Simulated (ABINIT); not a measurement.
# Cd2TeS (P3m1) in ABINIT: band structure with TB-mBJ

Aim: the band structure of Cd2TeS with TB-mBJ.

All numbers are computed with ABINIT 10.8.3 (patched build); they aren't measurements. Logs are shortened: lines on timing, memory, paths and dates and some standing lists are left out, and cuts for length are marked. The log counts tension as positive stress, the text compression.

## 1. The crystal as given

It takes space group P3m1 (No. 156, trigonal). Conventional cell: a = 4.442 Å, b = 4.442 Å, c = 7.270 Å, α = 90.00°, β = 90.00°, γ = 120.00°. Te (site symmetry 3m) has 4 Cd at 2.81 to 2.87 Å as nearest neighbours. Cd (site symmetry 3m) is surrounded by 3 S at 2.66 Å and 1 Te at 2.87 Å. Around Cd (site symmetry 3m) lie 1 S at 2.57 Å and 3 Te at 2.81 Å. Around S (site symmetry 3m) lie 4 Cd at 2.57 to 2.66 Å.

The cell comes from a database or a generator and needn't be the stable form of this composition.

## 2. Band structure, TB-mBJ

Input file run.abi:

```
# Datasets: ground state, then fixed potential
ndtset 2

# Pseudopotentials
pp_dirpath "./"
pseudos "Te.hgh, Cd.hgh, S.hgh"

# Structure
acell 3*1.0 Angstrom
rprim
     4.4422174482     0.0000000000     0.0000000000
    -2.2211087241     3.8470731593     0.0000000000
     0.0000000000     0.0000000000     7.2696350000
ntypat 3
znucl 52 48 16
natom 4
typat 1 2 2 3
xred
     0.0000000000     0.0000000000     0.6300380000
     0.0000000000     0.0000000000     0.0242550000
     0.6666666667     0.3333333333     0.4735420000
     0.6666666667     0.3333333333     0.1201650000

# Plane-wave basis
ecut 34.0

# Exchange and correlation
ixc -208012
usekden 1

# Bands and occupations
occopt 3
tsmear 0.00183747

# SCF cycle
nstep 100
diemix 0.3
optforces 0
optstress 0

# Output
iomode 3
prtwf 0
prteig 0
prtebands 0
prtden1 1
prtkden1 1

# Dataset 1
kptopt1 1
ngkpt1 6 6 3
nshiftk1 1
shiftk1 0.0 0.0 0.0
nband1 12
tolvrs1 1.0e-9

# Dataset 2: bands along G-M-K-G-A-L-H-A
iscf2 -2
getden2 1
getkden2 1
nband2 18
nbdbuf2 4
tolwfr2 1.0e-11
kptopt2 -7
ndivsm2 8
prteig2 1
kptbounds2
     0.0000000000     0.0000000000     0.0000000000
     0.5000000000     0.0000000000     0.0000000000
     0.3333333333     0.3333333333     0.0000000000
     0.0000000000     0.0000000000     0.0000000000
     0.0000000000     0.0000000000     0.5000000000
     0.5000000000     0.0000000000     0.5000000000
     0.3333333333     0.3333333333     0.5000000000
     0.0000000000     0.0000000000     0.5000000000
```

Potentials or basis: HGH LDA.

Started as:

```bash
mpirun --bind-to none -np 4 abinit run.abi > log 2>&1
```

run.abo:

```text
.Version 10.8.3 of ABINIT
 DATASET    1 : space group P3 m 1 (#156); Bravais hP (primitive hexag.)
================================================================================
 Values of the parameters that define the memory need for DATASET  1.
     intxc =       0    ionmov =       0      iscf =       7    lmnmax =       6
     lnmax =       6     mgfft =      75  mpssoang =       3    mqgrid =    3606
     natom =       4  nloc_mem =       1    nspden =       1   nspinor =       1
    nsppol =       1      nsym =       6    n1xccc =       0    ntypat =       3
    occopt =       3   xclevel =       2
       mpw =        7966          nfft =      172800          nkpt =          17
================================================================================
================================================================================

 DATASET    2 : space group P3 m 1 (#156); Bravais hP (primitive hexag.)
================================================================================
 Values of the parameters that define the memory need for DATASET  2.
     intxc =       0    ionmov =       0      iscf =      -2    lmnmax =       6
     lnmax =       6     mgfft =      75  mpssoang =       3    mqgrid =    3606
     natom =       4  nloc_mem =       1    nspden =       1   nspinor =       1
    nsppol =       1      nsym =       6    n1xccc =       0    ntypat =       3
    occopt =       3   xclevel =       2
       mpw =        7969          nfft =      172800          nkpt =          91
================================================================================
================================================================================

--------------------------------------------------------------------------------
------------- Echo of variables that govern the present computation ------------
--------------------------------------------------------------------------------
 -outvars: echo values of preprocessed input variables --------
            acell      1.8897261259E+00  1.8897261259E+00  1.8897261259E+00 Bohr
              amu      1.27600000E+02  1.12411000E+02  3.20660000E+01
           diemix      3.00000000E-01
             ecut      3.40000000E+01 Hartree
           getden1          0
           getden2          1
          getkden1          0
          getkden2          1
             iscf1          7
             iscf2         -2
                       outvar_i_n : Printing only first  50 k-points.
              ixc     -208012
           jdtset        1    2
                       outvar_i_n : Printing only first  50 k-points.
           kptopt1          1
           kptopt2         -7
         kptrlatt        6    0    0      0    6    0      0    0    3
          kptrlen1     4.12128576E+01
          kptrlen2     3.00000000E+01
[... 949 lines left out ...]

 Mean square residual over all n,k,spin=   55.947E-13; max=  99.973E-13
 reduced coordinates (array xred) for    4 atoms
       0.000000000000      0.000000000000      0.630038000000
       0.000000000000      0.000000000000      0.024255000000
       0.666666666667      0.333333333333      0.473542000000
       0.666666666667      0.333333333333      0.120165000000

 cartesian coordinates (angstrom) at end:
    1      0.00000000000000     0.00000000000000     4.58014629613000
    2      0.00000000000000     0.00000000000000     0.17632499692500
    3      2.22110872410000     1.28235771976667     3.44247749717000
    4      2.22110872410000     1.28235771976667     0.87355568977500
 length scales=  1.889726125908  1.889726125908  1.889726125908 bohr
              =  1.000000000000  1.000000000000  1.000000000000 angstroms
 Eigenvalues (hartree) for nkpt=  91  k points:
 kpt#   1, nband= 18, wtk=  1.00000, kpt=  0.0000  0.0000  0.0000 (reduced coord)
  -0.43079   -0.36802   -0.14014   -0.05075   -0.05075   -0.01762    0.00979    0.00979
   0.06309    0.13239    0.22480    0.22480    0.23551    0.26390    0.26390    0.31249
   0.33098    0.33098
 kpt#   2, nband= 18, wtk=  1.00000, kpt=  0.0333  0.0000  0.0000 (reduced coord)
  -0.43067   -0.36784   -0.13992   -0.05209   -0.05103   -0.01780    0.00735    0.00942
   0.06490    0.13431    0.22364    0.22546    0.23621    0.26317    0.26483    0.31123
   0.32814    0.33030
 kpt#   3, nband= 18, wtk=  1.00000, kpt=  0.0667  0.0000  0.0000 (reduced coord)
  -0.43030   -0.36729   -0.13928   -0.05589   -0.05187   -0.01842    0.00079    0.00832
   0.06978    0.13952    0.22061    0.22736    0.23814    0.26125    0.26760    0.30736
   0.32181    0.32857
 kpt#   4, nband= 18, wtk=  1.00000, kpt=  0.1000  0.0000  0.0000 (reduced coord)
  -0.42970   -0.36639   -0.13824   -0.06156   -0.05321   -0.01966   -0.00826    0.00659
   0.07670    0.14664    0.21674    0.23029    0.24072    0.25905    0.27206    0.30082
   0.31544    0.32659
 kpt#   5, nband= 18, wtk=  1.00000, kpt=  0.1333  0.0000  0.0000 (reduced coord)
[... 333 lines left out ...]
   0.11475    0.16181    0.19979    0.22144    0.23844    0.24489    0.24876    0.26987
   0.37117    0.38116
 kpt#  89, nband= 18, wtk=  1.00000, kpt=  0.0392  0.0392  0.5000 (reduced coord)
  -0.42903   -0.37089   -0.09519   -0.08900   -0.05100   -0.05033    0.00015    0.00550
   0.10904    0.15563    0.20258    0.22822    0.23828    0.24133    0.24370    0.26786
   0.37282    0.38332
 kpt#  90, nband= 18, wtk=  1.00000, kpt=  0.0196  0.0196  0.5000 (reduced coord)
  -0.42938   -0.37154   -0.09511   -0.08763   -0.04974   -0.04952    0.00539    0.00685
   0.10527    0.15087    0.20469    0.23414    0.23734    0.23990    0.24070    0.26505
   0.37676    0.38575
 kpt#  91, nband= 18, wtk=  1.00000, kpt=  0.0000  0.0000  0.5000 (reduced coord)
  -0.42950   -0.37176   -0.09509   -0.08719   -0.04925   -0.04925    0.00730    0.00730
   0.10395    0.14908    0.20548    0.23676    0.23676    0.23967    0.23967    0.26354
   0.38075    0.38618

== END DATASET(S) ==============================================================
================================================================================

 -outvars: echo values of variables after computation  --------
            acell      1.8897261259E+00  1.8897261259E+00  1.8897261259E+00 Bohr
           etotal1    -1.6422801149E+01
            fcart1     9.9999999999E+99  9.9999999999E+99  9.9999999999E+99
                       9.9999999999E+99  9.9999999999E+99  9.9999999999E+99
                       9.9999999999E+99  9.9999999999E+99  9.9999999999E+99
                       9.9999999999E+99  9.9999999999E+99  9.9999999999E+99
            rprim      4.4422174482E+00  0.0000000000E+00  0.0000000000E+00
                      -2.2211087241E+00  3.8470731593E+00  0.0000000000E+00
                       0.0000000000E+00  0.0000000000E+00  7.2696350000E+00
           strten1     9.9999999999E+99  9.9999999999E+99  9.9999999999E+99
                       9.9999999999E+99  9.9999999999E+99  9.9999999999E+99
           xangst      0.0000000000E+00  0.0000000000E+00  4.5801462961E+00
                       0.0000000000E+00  0.0000000000E+00  1.7632499692E-01
                       2.2211087241E+00  1.2823577198E+00  3.4424774972E+00
                       2.2211087241E+00  1.2823577198E+00  8.7355568977E-01
             xred      0.0000000000E+00  0.0000000000E+00  6.3003800000E-01
                       0.0000000000E+00  0.0000000000E+00  2.4255000000E-02
                       6.6666666667E-01  3.3333333333E-01  4.7354200000E-01
                       6.6666666667E-01  3.3333333333E-01  1.2016500000E-01
 Calculation completed.
```

Run time: 2.4 min. Hardware: 4 MPI ranks of AMD EPYC 9R45 (Zen 5), shared host; peak memory 0.68 GiB.

What came out:

- Band gap on the k mesh: 1.45 eV, direct
- Band gap along the path: 1.45 eV, direct
- Valence electrons inside the program's atomic spheres: Te 2.17; Cd 0.26, 0.32; S 3.88

Levels at the corners of the path, in eV from the valence-band top:
```csv
point,band 5,band 6,band 7,band 8,band 9,band 10,band 11,band 12
Γ,-1.65,-0.75,0.00,0.00,1.45,3.34,5.85,5.85
M,-2.67,-2.27,-1.58,-0.76,3.42,3.84,4.93,6.35
K,-3.03,-2.27,-1.80,-1.75,4.51,4.52,5.15,7.00
Γ,-1.65,-0.75,0.00,0.00,1.45,3.34,5.85,5.85
A,-1.61,-1.61,-0.07,-0.07,2.56,3.79,5.32,6.18
L,-2.18,-1.91,-1.35,-0.93,3.27,3.52,4.85,5.03
H,-2.84,-2.05,-1.71,-1.13,3.96,4.13,5.48,5.71
A,-1.61,-1.61,-0.07,-0.07,2.56,3.79,5.32,6.18
```

Caveat: the constant c of TB-mBJ comes from the pseudo density here, which moves gaps by up to 0.3 eV between sets of potentials; spin-orbit coupling is left out, which moves the levels of the heavy elements; HGH potentials are hard and often keep d shells in the core, so these values are rough.
